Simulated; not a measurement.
# CH₂AsNO: up Jacob's ladder to CCSD(T), part 2 of 2

Gaussian basis; functionals in def2-TZVPP, the program's frozen cores in correlated methods.

### 15 LC-ωPBE (range-separated)

File in.yaml:

```yaml
crystal:
  periodic: [false, false, false]
  atoms:
    - {symbol: C, position_ang: [0.358461, -0.318768, -0.736950]}
    - {symbol: N, position_ang: [0.206144, 0.946020, -0.611771]}
    - {symbol: As, position_ang: [-1.061861, 0.551873, 0.727434]}
    - {symbol: O, position_ang: [-0.345633, -1.082617, 0.119263]}
    - {symbol: H, position_ang: [0.991561, -0.829301, -1.464405]}
    - {symbol: H, position_ang: [-0.106673, 0.668794, 1.920330]}
basis:
  gaussian: {orbitals: def2-TZVPP}
hamiltonian: {xc: {name: LC-wPBE}}
output: {orbitals: {seedname: orbitals}}
```

Run with:

```bash
> dft run in.yaml --threads 2 --pin off --events-out ev --progress --plain --max-ram 4352MiB
```

The log of the run, cut to the lines that bear on the results:

```text
Functional definition: LC-wPBE
  name "LC-wPBE"
  cite "Vydrov & Scuseria, J. Chem. Phys. 125, 234109 (2006) doi:10.1063/1.2409292"
  cite "Heyd & Scuseria, J. Chem. Phys. 120, 7274 (2004) doi:10.1063/1.1668634"
  cite "Ernzerhof & Perdew, J. Chem. Phys. 109, 3313 (1998) doi:10.1063/1.476928"
  cite "Perdew, Burke & Ernzerhof, Phys. Rev. Lett. 77, 3865 (1996) doi:10.1103/PhysRevLett.77.3865"
  parent pbe
[...]
977 factors; their error is unknown
258 factors; integrals over basis functions are off by at most 2.0e-5 eV
[...]
mean field -65437.26329176 eV, -2404.7750710020 hartree, gradient 2.7e-5 eV, S^2 0.000000; 0 other end points of the search recorded, 0 dependent functions left out
reference -65437.26329176 eV, -2404.7750710022 hartree; 28, 28 occupied and 141, 141 virtual orbitals, 977 factors
Total energy: -65437.26329176 eV, -2404.7750710022 hartree
```

Run time: 1.9 s. Hardware: 2 threads of Arm Neoverse V2, shared host.

Atomisation energy: 2148.4 kJ/mol (free atoms -65414.996 eV, run apart). HOMO -10.59 eV, LUMO 0.49 eV.

### 16 ωB97X-V (range-separated)

Edit in.yaml of step 15 so:

```diff
@@ -11,3 +11,3 @@
   gaussian: {orbitals: def2-TZVPP}
-hamiltonian: {xc: {name: LC-wPBE}}
+hamiltonian: {xc: {name: wB97X-V}}
 output: {orbitals: {seedname: orbitals}}
```

Launched as before.

The log of the run, cut to the lines that bear on the results:

```text
Functional definition: wB97X-V
  name "wB97X-V"
  cite "Mardirossian & Head-Gordon, Phys. Chem. Chem. Phys. 16, 9904 (2014) doi:10.1039/C3CP54374A"
  cite "Becke, J. Chem. Phys. 107, 8554 (1997) doi:10.1063/1.475007"
  cite "Vydrov & Van Voorhis, J. Chem. Phys. 133, 244103 (2010) doi:10.1063/1.3521275"
[...]
      + integral(e_c_pw_opposite_spin*poly(b97_u_opposite, cos0, cos1)) + vv10(b, c)
1013 factors; their error is unknown
198 factors; integrals over basis functions are off by at most 6.0e-6 eV
[...]
mean field -65441.47449951 eV, -2404.9298300324 hartree, gradient 4.1e-5 eV, S^2 0.000000; 0 other end points of the search recorded, 0 dependent functions left out
reference -65441.47449803 eV, -2404.9298299779 hartree; 28, 28 occupied and 141, 141 virtual orbitals, 1013 factors
Total energy: -65441.47449803 eV, -2404.9298299779 hartree
```

Wall time 6.5 s (2 threads of Arm Neoverse V2, shared host); peak memory 0.44 GiB.

Atomisation energy: 2189.3 kJ/mol (free atoms -65418.784 eV, run apart). HOMO -10.23 eV, LUMO 0.36 eV.

### 17 ωB97M-V (range-separated)

Edit in.yaml of step 16 so:

```diff
@@ -11,3 +11,3 @@
   gaussian: {orbitals: def2-TZVPP}
-hamiltonian: {xc: {name: wB97X-V}}
-output: {orbitals: {seedname: orbitals}}
+hamiltonian: {xc: {name: wB97M-V}}
+output: {forces: true, orbitals: {seedname: orbitals}}
```

The command is unchanged.

The log of the run, cut to the lines that bear on the results:

```text
Functional definition: wB97M-V
  name "wB97M-V"
  cite "Mardirossian & Head-Gordon, J. Chem. Phys. 144, 214110 (2016) doi:10.1063/1.4952647"
  cite "Becke, J. Chem. Phys. 107, 8554 (1997) doi:10.1063/1.475007"
  cite "Vydrov & Van Voorhis, J. Chem. Phys. 133, 244103 (2010) doi:10.1063/1.3521275"
  # Of w^i u^j: cxij and so on, Table III.
[...]
  gx(w, u) = 1 - cx + cx01*u + cx10*w
  gss(w, u) = css00 + css04*u^4 + css10*w + css20*w^2 + css43*w^4*u^3
  gos(w, u) = cos00 + cos10*w + (cos20 + cos21*u)*w^2 + (cos60 + cos61*u)*w^6
[...]
      + integral(e_c_pw_mod_opposite_spin*gos(b97_w_opposite, b97_u_opposite)) + vv10(b, c)
1008 factors; their error is unknown
198 factors; integrals over basis functions are off by at most 6.0e-6 eV
[...]
mean field -65443.88216979 eV, -2405.0183102834 hartree, gradient 5.3e-5 eV, S^2 0.000000; 0 other end points of the search recorded, 0 dependent functions left out
[...]
reference -65443.88220561 eV, -2405.0183115997 hartree; 28, 28 occupied and 141, 141 virtual orbitals, 1008 factors
Total energy: -65443.88220561 eV, -2405.0183115997 hartree
Atom 0 at     0.358461    -0.318768    -0.736950 Å, force     0.246461     0.053234    -0.272773 eV/Å
Atom 1 at     0.206144     0.946020    -0.611771 Å, force    -0.049015    -0.088426     0.048621 eV/Å
Atom 2 at    -1.061861     0.551873     0.727434 Å, force     0.070303     0.021054     0.123651 eV/Å
Atom 3 at    -0.345633    -1.082617     0.119263 Å, force    -0.125543    -0.031232     0.134628 eV/Å
Atom 4 at     0.991561    -0.829301    -1.464405 Å, force    -0.062000     0.057468     0.075793 eV/Å
Atom 5 at    -0.106673     0.668794     1.920330 Å, force    -0.080205    -0.012098    -0.109920 eV/Å
Dipole moment:    -0.135950    -0.045512     0.231346 e Å
```

Run time: 8.5 s. Hardware: 2 threads of Arm Neoverse V2, shared host; peak memory 0.45 GiB.

With the free atoms at this level, -65421.383 eV in sum, the atomisation energy is 2170.8 kJ/mol. HOMO -10.12 eV, LUMO 0.22 eV.

### 18 B2PLYP (double hybrid)

Edit in.yaml of step 17 so:

```diff
@@ -11,3 +11,2 @@
   gaussian: {orbitals: def2-TZVPP}
-hamiltonian: {xc: {name: wB97M-V}}
-output: {forces: true, orbitals: {seedname: orbitals}}
+hamiltonian: {xc: {name: B2PLYP}}
```

Launched as before.

The log of the run, cut to the lines that bear on the results:

```text
Functional definition: B2PLYP
  name "B2PLYP"
  cite "Grimme, J. Chem. Phys. 124, 034108 (2006) doi:10.1063/1.2148954"
  cite "Becke, Phys. Rev. A 38, 3098 (1988) doi:10.1103/PhysRevA.38.3098"
  cite "Lee, Yang & Parr, Phys. Rev. B 37, 785 (1988) doi:10.1103/PhysRevB.37.785"
[...]
1073 factors; integrals over basis functions are off by at most 9.1e-4 eV
[...]
mean field -65427.56239633 eV, -2404.4185696705 hartree, gradient 7.4e-6 eV, S^2 0.000000; 0 other end points of the search recorded, 0 dependent functions left out
12 core orbitals not correlated: weight in the atoms' cores, before any rotation towards them, 1.000 or more for the frozen orbitals, at most 0.000 for the correlated occupied ones
reference -65427.56253028 eV, -2404.4185745931 hartree; 16, 16 occupied and 141, 141 virtual orbitals, 1073 factors
second order -28.40731522 eV of doubles, -0.00000000 eV of singles
Total energy: -65435.23250539 eV, -2404.7004409794 hartree
```

It took 4 s on 2 threads of Arm Neoverse V2, shared host; peak memory 0.36 GiB.

With the free atoms at this level, -65413.038 eV in sum, the atomisation energy is 2141.4 kJ/mol.

### 19 PBE-QIDH (double hybrid)

Edit in.yaml of step 18 so:

```diff
@@ -11,2 +11,2 @@
   gaussian: {orbitals: def2-TZVPP}
-hamiltonian: {xc: {name: B2PLYP}}
+hamiltonian: {xc: {name: PBE-QIDH}}
```

The command is unchanged.

The log of the run, cut to the lines that bear on the results:

```text
Functional definition: PBE-QIDH
  name "PBE-QIDH"
  cite "Brémond, Sancho-García, Pérez-Jiménez & Adamo, J. Chem. Phys. 141, 031101 (2014) doi:10.1063/1.4890314"
  cite "Perdew, Burke & Ernzerhof, Phys. Rev. Lett. 77, 3865 (1996) doi:10.1103/PhysRevLett.77.3865"
[...]
1073 factors; integrals over basis functions are off by at most 9.1e-4 eV
[...]
mean field -65417.79587375 eV, -2404.0596565857 hartree, gradient 2.7e-6 eV, S^2 0.000000; 0 other end points of the search recorded, 0 dependent functions left out
12 core orbitals not correlated: weight in the atoms' cores, before any rotation towards them, 1.000 or more for the frozen orbitals, at most 0.000 for the correlated occupied ones
reference -65417.79588285 eV, -2404.0596569200 hartree; 16, 16 occupied and 141, 141 virtual orbitals, 1073 factors
second order -26.20965890 eV of doubles, -0.00000000 eV of singles
Total energy: -65426.53243582 eV, -2404.3807193197 hartree
```

It took 4.1 s on 2 threads of Arm Neoverse V2, shared host; peak memory 0.36 GiB.

Atomisation energy: 2119.5 kJ/mol (free atoms -65404.565 eV, run apart).

### 20 Frontier levels by functional

Dipoles come from the runs that computed forces. Levels are read from the orbital files that the runs wrote:

```tsv
functional	HOMO (eV)	LUMO (eV)	gap (eV)	dipole (D)
LDA (SPW92)	-6.72	-3.03	3.69	
PBE-D4	-6.54	-2.76	3.78	1.27
revPBE-D4	-6.47	-2.65	3.82	
BLYP-D4	-6.41	-2.66	3.75	
r2SCAN-D4	-6.86	-2.60	4.26	1.25
B97M-V	-6.92	-2.49	4.43	
PBE0-D4	-7.91	-1.83	6.08	
B3LYP-D4	-7.68	-2.09	5.59	1.29
r2SCANh-D4	-7.37	-2.25	5.11	
r2SCAN0-D4	-8.11	-1.75	6.36	
HSE06-D4	-7.51	-2.22	5.29	
BHLYP-D4	-9.05	-0.86	8.19	
CAM-B3LYP-D4	-9.26	-0.76	8.51	
LC-ωPBE	-10.59	0.49	11.09	
ωB97X-V	-10.23	0.36	10.60	
ωB97M-V	-10.12	0.22	10.34	1.31
```

### 21 CCSD(T) in def2-SVP

Edit in.yaml of step 19 so:

```diff
@@ -10,3 +10,3 @@
 basis:
-  gaussian: {orbitals: def2-TZVPP}
-hamiltonian: {xc: {name: PBE-QIDH}}
+  gaussian: {orbitals: def2-SVP}
+correlation: {method: ccsd_t}
```

The command is unchanged.

The log of the run, cut to the lines that bear on the results:

```text
Functional definition: HF
  name "HF"
  cite "Fock, Z. Phys. 61, 126 (1930) doi:10.1007/BF01340294"
  parent pbe
[...]
835 factors; integrals over basis functions are off by at most 1.3e-3 eV
[...]
mean field -65363.80709463 eV, -2402.0756055481 hartree, gradient 8.4e-6 eV, S^2 0.000000; 0 other end points of the search recorded, 0 dependent functions left out
12 core orbitals not correlated: weight in the atoms' cores, before any rotation towards them, 1.000 or more for the frozen orbitals, at most 0.000 for the correlated occupied ones
reference -65363.80709463 eV, -2402.0756055481 hartree; 16, 16 occupied and 56, 56 virtual orbitals, 835 factors
second order -19.09035026 eV of doubles, -0.00000000 eV of singles
cycle   1  -18.66883905 eV  change    4.2e-1 eV  update   1.2e-1
[...]
cycle  10  -19.43381429 eV  change    2.7e-5 eV  update   2.8e-5
perturbative correction -0.71786481 eV, -0.0263810453 hartree
Total energy: -65383.95877374 eV, -2402.8161660957 hartree
```

Wall time 3.1 s (2 threads of Arm Neoverse V2, shared host); peak memory 0.26 GiB.

### 22 CCSD(T) in def2-TZVPP

Edit in.yaml of step 21 so:

```diff
@@ -10,3 +10,4 @@
 basis:
-  gaussian: {orbitals: def2-SVP}
+  gaussian: {orbitals: def2-TZVPP}
 correlation: {method: ccsd_t}
+output: {orbitals: {seedname: orbitals}}
```

Same command.

The log of the run, cut to the lines that bear on the results:

```text
Functional definition: HF
  name "HF"
  cite "Fock, Z. Phys. 61, 126 (1930) doi:10.1007/BF01340294"
  parent pbe
[...]
1073 factors; integrals over basis functions are off by at most 9.1e-4 eV
[...]
mean field -65377.25012369 eV, -2402.5696277537 hartree, gradient 2.7e-6 eV, S^2 0.000000; 0 other end points of the search recorded, 0 dependent functions left out
12 core orbitals not correlated: weight in the atoms' cores, before any rotation towards them, 1.000 or more for the frozen orbitals, at most 0.000 for the correlated occupied ones
reference -65377.25012369 eV, -2402.5696277537 hartree; 16, 16 occupied and 141, 141 virtual orbitals, 1073 factors
second order -23.10724526 eV of doubles, -0.00000000 eV of singles
cycle   1  -22.35839831 eV  change    7.5e-1 eV  update   1.3e-1
[...]
cycle  10  -23.22453031 eV  change    3.3e-5 eV  update   3.5e-5
perturbative correction -1.11110341 eV, -0.0408322971 hartree
Total energy: -65401.58575740 eV, -2403.4639457976 hartree
```

It took 48 s on 2 threads of Arm Neoverse V2, shared host; peak memory 1.5 GiB.

### 23 MP2 in def2-QZVPP

Edit in.yaml of step 22 so:

```diff
@@ -10,4 +10,3 @@
 basis:
-  gaussian: {orbitals: def2-TZVPP}
-correlation: {method: ccsd_t}
-output: {orbitals: {seedname: orbitals}}
+  gaussian: {orbitals: "def2-QZVPP.json"}
+correlation: {method: mp2}
```

Launched as before.

The log of the run:

```text
Functional definition: HF
  name "HF"
  cite "Fock, Z. Phys. 61, 126 (1930) doi:10.1007/BF01340294"
  parent pbe
  exchange = exact_x
  correlation = 0
2013 factors; integrals over basis functions are off by at most 8.1e-4 eV
mean field evaluation 1: about -65374.7859 eV, gradient 4.1e1 eV
mean field evaluation 2: about -65374.9256 eV, gradient 4.1e1 eV
mean field evaluation 4: about -65378.6369 eV, gradient 3.8e0 eV
mean field evaluation 8: about -65378.6948 eV, gradient 3.7e-1 eV
mean field -65378.69590089 eV, -2402.6227590860 hartree, gradient 9.6e-6 eV, S^2 0.000000; 0 other end points of the search recorded, 0 dependent functions left out
12 core orbitals not correlated: weight in the atoms' cores, before any rotation towards them, 1.000 or more for the frozen orbitals, at most 0.000 for the correlated occupied ones
reference -65378.69590089 eV, -2402.6227590860 hartree; 16, 16 occupied and 292, 292 virtual orbitals, 2013 factors
second order -31.92690760 eV of doubles, -0.00000000 eV of singles
Total energy: -65410.62280849 eV, -2403.7960512994 hartree
```

It took 13 s on 2 threads of Arm Neoverse V2, shared host; peak memory 1.3 GiB.

The pieces so far (eV):

```tsv
basis	HF	MP2 correlation	CCSD correlation	(T)	total
def2-SVP	-65363.8071	-19.0904	-19.4338	-0.7179	-65383.9588
def2-TZVPP	-65377.2501	-23.1072	-23.2245	-1.1111	-65401.5858
def2-QZVPP	-65378.6959	-31.9269			-65410.6228 (MP2)
```

The report of the def2-TZVPP run gives T1 = 0.0161.

### 24 Extrapolating to the complete basis

This step is arithmetic on the last runs, with X = 3 and 4: exp(−7.88√X) for Hartree-Fock, X^−2.97 for correlation; only MP2 was run in the larger set, so CCSD(T) minus MP2 is added from the smaller one.

```tsv
level	energy at the limit (eV)
HF	-65378.8950
MP2	-65417.3550
CCSD	-65417.4723
CCSD(T)	-65418.5834
```

This is no true limit for total energies: MP2 correlation changes by a factor of 1.38 from triple to quadruple zeta (about 1.07 in light molecules), because outer-core shells are correlated in sets not made for them. Much of that cancels between molecule and atoms or ions.

### 25 RPA on PBE orbitals

Edit in.yaml of step 23 so:

```diff
@@ -10,3 +10,4 @@
 basis:
-  gaussian: {orbitals: "def2-QZVPP.json"}
-correlation: {method: mp2}
+  gaussian: {orbitals: def2-TZVPP}
+hamiltonian: {xc: pbe}
+correlation: {method: rpa}
```

Same command.

The log of the run, cut to the lines that bear on the results:

```text
Functional definition: PBE
  name "PBE"
  cite "Perdew, Burke & Ernzerhof, Phys. Rev. Lett. 77, 3865 (1996) doi:10.1103/PhysRevLett.77.3865"
  parent pbe
[...]
1073 factors; integrals over basis functions are off by at most 9.1e-4 eV
[...]
mean field -65434.54185327 eV, -2404.6750599822 hartree, gradient 2.5e-6 eV, S^2 0.000000; 0 other end points of the search recorded, 0 dependent functions left out
12 core orbitals not correlated: weight in the atoms' cores, before any rotation towards them, 1.000 or more for the frozen orbitals, at most 0.000 for the correlated occupied ones
reference -65375.49801861 eV, -2402.5052390798 hartree; 16, 16 occupied and 141, 141 virtual orbitals, 1073 factors
Total energy: -65410.86570970 eV, -2403.8049777544 hartree
```

It took 3.7 s on 2 threads of Arm Neoverse V2, shared host; peak memory 0.34 GiB.

RPA correlation: -35.368 eV. No RPA run of the hydrogen atom was made, so RPA has no atomisation energy below.

### 26 All levels against the reference

Atomisation energy = energies of 1 C, 1 N, 1 As, 1 O, 2 H (separate runs, same level) minus the molecule's; electronic only, no spin-orbit term.

Differences are taken before rounding.

```tsv
method	rung	atoms, summed (eV)	atomisation energy (kJ/mol)	from CCSD(T)/CBS (kJ/mol)	time
LDA (SPW92)	LDA	-65295.803	2649.3	+497.8	0.95 s
PBE-D4	GGA	-65410.928	2290.9	+139.4	1.9 s
revPBE-D4	GGA	-65420.158	2206.1	+54.6	1.6 s
BLYP-D4	GGA	-65426.317	2225.8	+74.3	1.6 s
r2SCAN-D4	meta-GGA	-65423.569	2165.5	+14.0	4.1 s
B97M-V	meta-GGA	-65413.999	2178.7	+27.2	7 s
PBE0-D4	hybrid	-65413.693	2170.4	+18.9	2.2 s
B3LYP-D4	hybrid	-65427.405	2171.3	+19.8	2.9 s
r2SCANh-D4	hybrid	-65423.459	2127.0	-24.5	4.2 s
r2SCAN0-D4	hybrid	-65423.311	2071.8	-79.7	3.7 s
HSE06-D4	hybrid	-65413.508	2172.2	+20.7	2.5 s
BHLYP-D4	hybrid	-65424.681	2017.5	-134.0	2 s
CAM-B3LYP-D4	range-separated	-65427.624	2172.1	+20.6	2.3 s
LC-ωPBE	range-separated	-65414.996	2148.4	-3.1	1.9 s
ωB97X-V	range-separated	-65418.784	2189.3	+37.8	6.5 s
ωB97M-V	range-separated	-65421.383	2170.8	+19.3	8.5 s
B2PLYP	double hybrid	-65413.038	2141.4	-10.1	4 s
PBE-QIDH	double hybrid	-65404.565	2119.5	-32.0	4.1 s
HF/def2-TZVPP	wavefunction	-65364.597	1220.8	-930.7	
MP2/def2-TZVPP	wavefunction	-65378.159	2141.8	-9.7	
CCSD/def2-TZVPP	wavefunction	-65379.761	1998.5	-153.0	
CCSD(T)/def2-SVP	wavefunction	-65363.835	1941.7	-209.8	3.1 s
CCSD(T)/def2-TZVPP	wavefunction	-65380.128	2070.4	-81.1	48 s
MP2/CBS	wavefunction	-65394.316	2222.9	+71.5	
CCSD(T)/CBS	wavefunction	-65396.285	2151.5	0	61 s
```

Among the levels timed on like hardware and quicker than the yardstick, those that no quicker one beats, quickest first: LDA (SPW92) (0.95 s, +497.8 kJ/mol); revPBE-D4 (1.6 s, +54.6 kJ/mol); LC-ωPBE (1.9 s, -3.1 kJ/mol).

LDA (SPW92), LC-ωPBE, B2PLYP, PBE-QIDH carry no dispersion term (for B3LYP, D4 adds 20.5 kJ/mol).

Times are those of the molecule's run; HF, MP2 and CCSD come out of the CCSD(T) runs, and the limit's time is the sum of the runs that it needs.

### 27 Outcome

This closing draws on all 2 parts.

```
                               quantity                                                                           value
        atomisation energy, CCSD(T)/CBS                                                                   2151.5 kJ/mol
 functionals within 21.5 kJ/mol (1.0 %)  r2SCAN-D4, PBE0-D4, B3LYP-D4, HSE06-D4, CAM-B3LYP-D4, LC-ωPBE, ωB97M-V, B2PLYP
                    farthest beyond LDA                                                          PBE-D4 (+139.4 kJ/mol)
                mean size of error, GGA                                                                     89.4 kJ/mol
           mean size of error, meta-GGA                                                                     20.6 kJ/mol
             mean size of error, hybrid                                                                     49.6 kJ/mol
    mean size of error, range-separated                                                                     20.2 kJ/mol
      mean size of error, double hybrid                                                                     21.0 kJ/mol
              gap, smallest and largest                                       3.69 eV (LDA (SPW92)), 11.09 eV (LC-ωPBE)
                          T1 diagnostic                                                                          0.0161
triples share of the correlation energy                                                                           4.6 %
```

In words: The LDA atomisation energy is off by 497.8 kJ/mol (23 %): it overbinds. PBE-D4 is off by +139.4 kJ/mol. Double hybrids carry the basis error of their MP2 part in triple zeta, and no dispersion term here, so their miss is partly the set-up's. The rungs range-separated, meta-GGA, double hybrid miss on average by less than the doubt on the reference (21.5 kJ/mol), so they tie; GGA functionals have the largest mean beyond LDA (89.4 kJ/mol). The reference freezes the cores and leaves out relativity and excitations past (T), and its outer-core shells are covered unevenly, so misses under about 21.5 kJ/mol can't be ranked. Hartree-Fock recovers 57 % of the binding; the rest is correlation. CCSD(T) in def2-SVP is off by -209.8 kJ/mol, so the small basis spoils what the method gains. Orbital gaps span 3.7 to 11.1 eV; exact exchange widens them. Correlated methods include outer-core shells of As, which these sets cover unevenly.

For cost: LC-ωPBE gets within 3.1 kJ/mol in 1.9 s, where CCSD(T)/CBS took 61 s; the quickest level in the cost chart, LDA (SPW92), takes 0.95 s and misses by 497.8 kJ/mol.
